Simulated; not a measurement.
# H on a two-dimensional sheet of SnO: a line through a two-coordinate scan, part 2 of 4

Aim: follow the energy of H on a two-dimensional sheet of SnO (4 atoms of substrate and one adsorbate in a 1 × 1 cell) along one coordinate, position of H5 along the second surface vector, from above Sn4, with the other held at position of H5 along the first surface vector, from above Sn4 = 0.000.

DFT PBE+D3(BJ), scalar-relativistic, plane waves, PAW.

## (4) Point (0/8, 1/8) of the map's two axes

input.yaml reads:

```yaml
crystal:
  lattice:
    - [3.8201629938, 0.0, 0.0]
    - [0.0, 3.8201629938, 0.0]
    - [0.0, 0.0, 19.4630415395]
  atoms:
    - { symbol: Sn, position: [0.75, 0.25, 0.205517724] }
    - { symbol: O, position: [0.25, 0.25, 0.2662235889] }
    - { symbol: O, position: [0.75, 0.75, 0.2662235889] }
    - { symbol: Sn, position: [0.25, 0.75, 0.3269294538] }
    - { symbol: H, position: [0.25, 0.875, 0.4553780313], spin: 1.0 }
basis:
  ecutwfc: 420
kpoints:
  mp_grid: { grid: [7, 7, 1] }
hamiltonian:
  xc: pbe
  pseudopotentials: { kind: paw, paw: { folder: soft_1 } }
  dispersion: d3bj
scf:
  occupations: { method: gaussian, width: 0.05 }
output:
  forces: true
  eigenvalues: true
  populations: true
magnetization:
  spin_polarized: true
efield:
  axis: 3
  dipole_correction: true
  ramp_width: 0.04
```

Launch:

```console
> dft run input.yaml --threads 1 --pin off --max-ram 3072MiB --backend cpu --events-out ev --progress --plain --runs-dir out
```

Output:

```text
Warning: RAYON_NUM_THREADS=1 ignored (pool sized by the plan → 1); use --threads N
Engine: dft, aarch64-unknown-linux-gnu
Pseudopotentials: kind: paw
Pseudopotential: Sn, paw, valence charge 14, recommended cutoff 420 eV (normal), <dir>
Pseudopotential: O, paw, valence charge 6, recommended cutoff 420 eV (normal), <dir>
Pseudopotential: H, paw, valence charge 1, recommended cutoff 420 eV (normal), <dir>
Functional definition: PBE
  parameter kappa = 0.804
  parameter beta = 0.06672455060314922
  exchange = pbe_x(kappa = kappa, mu = beta*pi^2/3)
  correlation = pbe_c(beta = beta)
Crystal: 5 atoms, lattice volume = 284.037 Å³
Basis set: ecut = 420 eV, 5561 PW (Γ), exchange–correlation on 54×54×270 points (8 copies of the dense FFT grid, shifted against one another)
Bands: 26, of which v1, the nominal top of the filled ones, is band 21 counted from 1 (20 counted from 0)
Symmetry: 2 space group operations
k-points: 16 of 49 (time reversal used)
Non-local potential: Sn, projectors of the file, l = 0: 2, l = 1: 2, l = 2: 2, l = 3: 1
Non-local potential: O, projectors of the file, l = 0: 2, l = 1: 2, l = 2: 1
Non-local potential: H, projectors of the file, l = 0: 2, l = 1: 1
PAW form: soft (Blöchl's): semilocal exchange-correlation on the pseudo side does not see the compensation charge
PAW one-centre angular grid: Sn, 590 points (default); XC on 64 Gauss nodes
PAW one-centre angular grid: O, 110 points (default); XC on 64 Gauss nodes
PAW one-centre angular grid: H, 110 points (default); XC on 64 Gauss nodes
Starting moments: Σ|m| = 1 μB on 1 of 5 sites
Initial wavefunctions: pseudopotential atomic-orbital guess
Functional: x = pbe(κ = 0.804, μ = 0.2195149727645171), c = pbe(β = 0.06672455060314922)
SCF iter   1: F=—  HF=-13201.701106 eV  |F-HF|=—  |Δ(HF+E_count)|=         —  Δρ=3.58e-2 (↑3.58e-2 ↓3.42e-2)  dr2=1.65e1  dr2_m=8.72e-3  M=1.000 μB ∫|m|=1.025 μB  β_m=0.30  ethr=3.10e-3  p=-0.000 e·Å  D=-1.87e-6 V/Å  ΔV_dip=0.00 eV  dr2_dipole=6.74e-4  V_vac-E_F(+/−)=5.65/5.65 eV  ⟨swp⟩=7.3  Hψ=4096  notcnv=0
efield: sawtooth ramp at fractional position 0.8104 (placed from the atoms, in the widest stretch of the axis that holds none; the zero of the levels goes with the place), width 0.0400; the density the first Hamiltonian is built on has a dipole p = -0.000 e·Å; the dipole correction subtracts the counter field D = -1.87e-6 V/Å, which shifts the + side's vacuum level by +0.00 eV against the − side's; the planar-averaged density in the ramp window peaks in size at 3.5e-6 e/Å³
preconditioner: auto → Resta (q_TF=auto, 1.976 Å⁻¹)  ε∞=1.6  [insulator: Δε(μ)=1.651 eV  Ē_g=18.173 eV  σ=0.050 eV  W_gap=1.00  n_scr=40 (ndim 8)  ℏωp=14.1 eV  f_vac=0.621  D(μ)=0.00/eV (n_scr^D=0)  ε∞_Penn≈1.6  vacuum switching on, ρ_ref=2.4e-2 e/Å³]
spin=Collinear: Resta preconditioning applied to the charge; magnetization (m = ρ↑ − ρ↓) channel mixes plain (no charge-response kernel on spin).
SCF iter   2: F=—  HF=-13197.865453 eV  |F-HF|=—  |Δ(HF+E_count)|=    3.84e0  Δρ=1.01e-2 (↑9.02e-3 ↓1.01e-2)  dr2=8.82e-1  dr2_m=1.24e-2  M=1.000 μB ∫|m|=1.033 μB  β_m=0.30  ethr=3.10e-3  p=-0.012 e·Å  D=-7.81e-3 V/Å  ΔV_dip=0.15 eV  dr2_dipole=2.89e-2  V_vac-E_F(+/−)=4.58/4.42 eV  ⟨swp⟩=4.4  Hψ=2122  notcnv=0  defer=45  κ⁻¹=1.0e0(r=1)
SCF iter   3: F=—  HF=-13197.755044 eV  |F-HF|=—  |Δ(HF+E_count)|=   1.10e-1  Δρ=6.87e-3 (↑6.06e-3 ↓6.87e-3)  dr2=3.39e-1  dr2_m=5.39e-3  M=1.000 μB ∫|m|=1.036 μB  β_m=0.30  ethr=2.15e-3  p=-0.079 e·Å  D=-5.04e-2 V/Å  ΔV_dip=0.98 eV  dr2_dipole=3.09e-4  V_vac-E_F(+/−)=5.10/4.11 eV  ⟨swp⟩=2.3  Hψ=1207  notcnv=0  defer=45  κ⁻¹=1.3e-2(r=2)
SCF iter   4: F=—  HF=-13197.712327 eV  |F-HF|=—  |Δ(HF+E_count)|=   4.27e-2  Δρ=3.33e-3 (↑2.62e-3 ↓3.33e-3)  dr2=4.97e-2  dr2_m=3.11e-3  M=1.000 μB ∫|m|=1.039 μB  β_m=0.30  ethr=8.28e-4  p=-0.098 e·Å  D=-6.27e-2 V/Å  ΔV_dip=1.22 eV  dr2_dipole=9.66e-6  V_vac-E_F(+/−)=5.27/4.05 eV  ⟨swp⟩=3.1  Hψ=1445  notcnv=0  defer=45  κ⁻¹=2.2e-3(r=3)
SCF iter   5: F=—  HF=-13197.715099 eV  |F-HF|=—  |Δ(HF+E_count)|=   2.77e-3  Δρ=1.59e-3 (↑1.20e-3 ↓1.59e-3)  dr2=8.17e-3  dr2_m=2.03e-3  M=1.000 μB ∫|m|=1.040 μB  β_m=1.20  ethr=1.21e-4  p=-0.100 e·Å  D=-6.37e-2 V/Å  ΔV_dip=1.24 eV  dr2_dipole=2.28e-5  V_vac-E_F(+/−)=5.25/4.01 eV  ⟨swp⟩=2.2  Hψ=1070  notcnv=0  defer=45
Mixer restart at iter 5: flushing history
spin-set hold released at iteration 5 (site moments contracting): the magnetisation degrees of freedom join the quasi-Newton model from the next iteration; the mixer history was flushed
SCF iter   6: F=—  HF=-13197.720015 eV  |F-HF|=—  |Δ(HF+E_count)|=   4.92e-3  Δρ=8.40e-4 (↑7.34e-4 ↓8.40e-4)  dr2=5.11e-3  dr2_m=5.32e-5  M=1.000 μB ∫|m|=1.051 μB  β_m=0.41  ethr=1.99e-5  p=-0.102 e·Å  D=-6.48e-2 V/Å  ΔV_dip=1.26 eV  dr2_dipole=3.39e-4  V_vac-E_F(+/−)=5.27/4.01 eV  ⟨swp⟩=2.0  Hψ=1098  notcnv=0  defer=45
density mixer auto → msr1: gapped (density of states about μ 0.13 of a free-electron gas's, 40 screened modes)
SCF iter   7: F=—  HF=-13197.720857 eV  |F-HF|=—  |Δ(HF+E_count)|=   8.42e-4  Δρ=4.07e-4 (↑4.07e-4 ↓4.05e-4)  dr2=1.94e-3  dr2_m=1.23e-5  M=1.000 μB ∫|m|=1.052 μB  β_m=0.51  ethr=1.25e-5  p=-0.113 e·Å  D=-7.20e-2 V/Å  ΔV_dip=1.40 eV  dr2_dipole=7.57e-5  V_vac-E_F(+/−)=5.34/3.94 eV  ⟨swp⟩=1.8  Hψ=869  notcnv=0  defer=45
SCF iter   8: F=—  HF=-13197.721324 eV  |F-HF|=—  |Δ(HF+E_count)|=   4.66e-4  Δρ=3.09e-4 (↑3.09e-4 ↓2.14e-4)  dr2=6.77e-4  dr2_m=4.02e-5  M=1.000 μB ∫|m|=1.054 μB  β_m=0.51  ethr=4.74e-6  p=-0.109 e·Å  D=-6.97e-2 V/Å  ΔV_dip=1.36 eV  dr2_dipole=1.01e-4  V_vac-E_F(+/−)=5.33/3.97 eV  ⟨swp⟩=2.0  Hψ=1042  notcnv=0  defer=45
SCF iter   9: F=—  HF=-13197.721515 eV  |F-HF|=—  |Δ(HF+E_count)|=   1.91e-4  Δρ=9.95e-5 (↑6.66e-5 ↓9.95e-5)  dr2=3.33e-5  dr2_m=1.25e-5  M=1.000 μB ∫|m|=1.053 μB  β_m=0.63  ethr=1.65e-6  p=-0.113 e·Å  D=-7.18e-2 V/Å  ΔV_dip=1.40 eV  dr2_dipole=1.56e-6  V_vac-E_F(+/−)=5.34/3.95 eV  ⟨swp⟩=2.0  Hψ=1047  notcnv=0  defer=45
SCF iter  10: F=—  HF=-13197.721465 eV  |F-HF|=—  |Δ(HF+E_count)|=   5.03e-5  Δρ=3.69e-5 (↑3.07e-5 ↓3.69e-5)  dr2=1.41e-5  dr2_m=3.54e-7  M=1.000 μB ∫|m|=1.052 μB  β_m=0.52  ethr=8.11e-8  p=-0.112 e·Å  D=-7.15e-2 V/Å  ΔV_dip=1.39 eV  dr2_dipole=1.66e-6  V_vac-E_F(+/−)=5.34/3.94 eV  ⟨swp⟩=2.5  Hψ=1445  notcnv=0  defer=45
SCF iter  11: F=—  HF=-13197.721463 eV  |F-HF|=—  |Δ(HF+E_count)|=   1.82e-6  Δρ=1.17e-5 (↑1.17e-5 ↓8.43e-6)  dr2=4.64e-7  dr2_m=1.74e-7  M=1.000 μB ∫|m|=1.052 μB  β_m=0.62  ethr=3.44e-8  p=-0.112 e·Å  D=-7.11e-2 V/Å  ΔV_dip=1.38 eV  dr2_dipole=7.65e-9  V_vac-E_F(+/−)=5.33/3.95 eV  ⟨swp⟩=2.0  Hψ=1037  notcnv=0  defer=45
iter 12 did not close the SCF: its close was put off for a magnetic moment that had not settled (scf_convergence_deferred on its scf_iter line)
SCF iter  12: F=-13197.721464 eV  HF=-13197.721464 eV  |F-HF|=4.88e-8  |Δ(HF+E_count)|=   5.51e-7  Δρ=4.38e-6 (↑4.38e-6 ↓3.07e-6)  dr2=5.30e-8  dr2_m=2.31e-8  M=1.000 μB ∫|m|=1.052 μB  β_m=0.68  ethr=2.44e-10  p=-0.112 e·Å  D=-7.11e-2 V/Å  ΔV_dip=1.38 eV  dr2_dipole=2.50e-9  V_vac-E_F(+/−)=5.33/3.95 eV  ⟨swp⟩=14.6  Hψ=4635  notcnv=0
SCF iter  13: F=-13197.721464 eV  HF=-13197.721464 eV  |F-HF|=2.52e-9  |Δ(HF+E_count)|=   8.05e-8  Δρ=9.75e-7 (↑9.75e-7 ↓8.23e-7)  dr2=5.93e-9  dr2_m=6.16e-10  M=1.000 μB ∫|m|=1.052 μB  ethr=1.29e-10  p=-0.112 e·Å  D=-7.11e-2 V/Å  ΔV_dip=1.38 eV  dr2_dipole=8.02e-11  V_vac-E_F(+/−)=5.33/3.95 eV  ⟨swp⟩=2.7  Hψ=2990  notcnv=0
SCF 1 converged in 13 iterations: F = -13197.721464 eV  dr2 = 5.93e-9
SCF converged after 13 iterations
Magnetization: 1.0000 μB (21.0000 up, 20.0000 down)
Absolute magnetization: 1.0486 μB (∫|ρ↑−ρ↓|, with the PAW one-centre terms)
Spin contamination: 0.0055 ħ² per cell (⟨S²⟩ above its minimum at these occupations)
Per-site moments (μB) at R_I (Å): [(0.0018910636740706594, 0.9264645915075692), (0.05352364983743209, 0.9264645915075692), (0.05329148959335247, 0.9264645915075692), (0.05658585066969166, 0.9264645915075694), (0.6380849837200765, 1.0498935953128121)]
Free energy (F): -13197.721464 eV
Harris-Foulkes:  -13197.721464 eV  (|F-HF|=2.52e-9)
Internal energy: -13197.721464 eV  (E = F + TS)
E sigma→0 (E₀):  -13197.721464 eV
Fermi energy:    -0.912091 eV
Dipole field:    D = -0.071100 V/Å  (p = -0.111605 e·Å, saw-weighted, corrected)
Work function:   Φ+ = 5.3336 eV   Φ− = 3.9499 eV
Levels:          The Fermi level and band energies are counted from a zero that moves with the ramp; work functions are not
--- Per-component energies (eV) ---
  E_band       = -622.579355
  E_kinetic    = 682.688557
  E_local      = -23962.742529  (includes V_loc(G=0)·N_el)
  E_nonlocal   = 395.557433
  E_hartree    = 11674.665084
  E_xc         = -401.866314
  E_vxc        = -351.756394  (∫ρ·V_xc dr)
  E_paw        = -9063.615598  (= ΣΔE_a)
  E_vpaw       = -732.281718  (= ΣTr[D̂ρ^β])
  E_aug_tail   = 0.001345  (compensation charges beyond the density's cutoff)
  E_efield     = 0.003968  (sawtooth field / dipole correction)
  E_vefield    = -3.374191  (∫n·V_field dr)
  E_ewald      = 7478.186027
  E_disp       = -0.599438  (pairwise vdW)
  E_smearing   = -0.000000  (= −TS)
  E_closure    = -0.000000  (closes the sum)
  Σ components = -13197.721464   (vs F -13197.721464, Δ=0.00e0)
--- Forces (eV/Å), atoms counted from 1 ---
  atom   1  Sn     0.00000000    -0.01280810     0.04789517
  atom   2  O     -0.00000000    -0.09580495    -0.02785672
  atom   3  O      0.00000000     0.03416367    -0.01013174
  atom   4  Sn     0.00000000     0.04385871     0.22370508
  atom   5  H     -0.00000000     0.03059180    -0.23362412
  max |Σ_I F_I| component: 1.23e-5 eV/Å
--- Band table (eV; the first three rows and the last of 32) ---
  k-point 0 ↑: bands = ["-22.9373", "-22.5752", "-22.5298", "-22.5285", "-22.5222", "-22.4900", "-22.4823", "-22.4535", "-22.4479", "-22.4468", "-21.0223", "-18.5323", "-9.2833", "-7.0083", "-7.0081", "-6.2731", "-4.4605", "-4.0360", "-4.0341", "-3.7748", "-1.7064", "0.8348", "1.7889", "3.0088", "3.2614", "3.2670"]
  k-point 1 ↑: bands = ["-22.9277", "-22.5753", "-22.5330", "-22.5284", "-22.5261", "-22.5137", "-22.4869", "-22.4757", "-22.4485", "-22.4383", "-20.8599", "-18.6272", "-9.2315", "-7.0061", "-6.8817", "-6.4687", "-4.7079", "-4.2681", "-4.2100", "-3.4825", "-1.6223", "1.2426", "2.1492", "2.5132", "3.2807", "3.4434"]
  k-point 2 ↑: bands = ["-22.9011", "-22.6673", "-22.5399", "-22.5346", "-22.5305", "-22.5243", "-22.4788", "-22.4589", "-22.4515", "-22.4341", "-20.4495", "-18.9125", "-9.0568", "-7.1549", "-6.8484", "-6.5187", "-5.0856", "-4.6817", "-4.3806", "-3.1753", "-1.5270", "1.4546", "1.8037", "2.6031", "3.3350", "3.9352"]
  k-point 15 ↓: bands = ["-22.8454", "-22.8311", "-22.5380", "-22.5064", "-22.5000", "-22.4687", "-22.4260", "-22.4245", "-22.4218", "-22.3913", "-19.3983", "-19.2682", "-9.7122", "-9.5694", "-6.3094", "-6.0788", "-3.5711", "-3.3514", "-3.3344", "-2.9727", "0.6268", "0.9268", "1.2912", "2.8816", "3.0402", "4.6375"]
--- Löwdin populations: 5 sites ---
  site symbol       q [e]    m [muB]
     0     Sn     13.1658     0.0151
     1      O      6.7649     0.0541
     2      O      6.7646     0.0532
     3     Sn     13.0932     0.0918
     4      H      1.0797     0.7790
  spilling = 0.003218 (of n_electrons = 41.000000)
```

Run time: 33 s. Hardware: 1 thread of Arm Neoverse V1, shared host; peak memory 0.51 GiB.

This gives gap on the mesh 1.09 eV; ionisation potential 5.88 eV (top face), 4.50 eV (bottom face); electron affinity 4.79 eV (top face), 3.41 eV (bottom face); dipole along +c -0.112 e·Å per cell.

(Part 2 of 4 ends here.)
